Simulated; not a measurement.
# PbO2 (PbO2): a point defect seen from the nuclei (O vacancy), part 4 of 4

Aim: the field gradients at and around a point defect: O vacancy in PbO2 (PbO2), cell charge +2. The cell is a supercell built from a structure deposited in the COD (listed for 16.0 GPa). Planned: a single point, then a relaxation, then a check of ecutrho_ratio with chi_scale.

DFT, PBE, plane-wave PAW, default files, scalar-relativistic, as far as a step names no other. Earlier steps stand in the parts before.

## 6. What came out

What follows sums up all 4 parts.

| quantity | value |
| --- | --- |
| state (step 3) | no gap over 0.1 eV on the mesh, largest force 0.002 eV/Å, pressure 29.0 GPa |
| V_zz by site, step 3 (10²¹ V/m²) | Pb1 11.40, O17 -4.84, O9 2.37, Pb4 -1.53, O16 0.00, O23 0.00, O15 0.00 |
| largest C_Q in size, step 3 | 3.00 MHz, ¹⁷O at O17 |
| step 3 (ions relaxed) against step 2 | 95 % in the median, over a factor of two at the site that moves most (small gradients counted from 0.15; Pb4, -0.30 to -1.53), with a change of sign at O17, O9 |
| step 4 (basis.ecutrho_ratio = 9, scf.initial_density.chi_scale = 0.0) against step 2, before relaxation | 0.1 % in the median, 0.1 % at the site that moves most (small gradients counted from 0.15; Pb4, -0.303 to -0.303) |

**Reading.** Site Pb1 (7 O at 2.15–2.21 Å) carries the largest gradient. The runs allow no spin. The relaxation kept the symmetry F-43m, so a distorted place of lower energy may have been missed. With states at the Fermi level, this mesh doesn't settle the gradients near the defect. The cell stands at 29 GPa, so host cell and defect together are far from ambient conditions, and the values don't describe a crystal at zero pressure. Relaxing moved atoms by up to 0.19 Å and single gradients by over a factor of two in size at the worst site (95 % in the median) (gradients over 0.15 counted), so at some sites the starting positions were a poor guide. At 7.05 T the ¹⁷O line of the largest coupling listed spans about 3.1 kHz under magic-angle spinning and 8.5 kHz static, from the quadrupolar part alone (no shift anisotropy). The run isn't spin-polarised, and a state with spin may lie lower. The defect repeats with the cell of 23 atoms, so it feels its images: sites between two images don't show the values beside a lone defect, and zeros or small values of η there can come from the images' arrangement. The relaxation keeps the symmetry of the vacancy's site, so distortions that break it, Jahn–Teller ones too, aren't explored. A uniform background compensates the cell's charge. The defect cell has no gap above 0.1 eV on its mesh, so the values hang on the smearing and the k-mesh. Spin–orbit coupling is left out, which by the program's warning shifts gradients at and beside Pb by some per cent, and by up to a factor of two. The cell keeps the host's lattice, where the PBE pressure is 29 GPa (in a charged cell this depends on the convention for the mean potential).

Cost: 3 timed runs behind this (inputs of 23 atoms) took 27 to 80 s of wall time each, on one thread of Intel Xeon Platinum 8488C (Sapphire Rapids). Launch command: `dft run input.yaml --threads 1 --pin off --max-ram 2560MiB --backend cpu --events-out ev --progress --plain --runs-dir out`. The machines were shared, and the program was a development build.
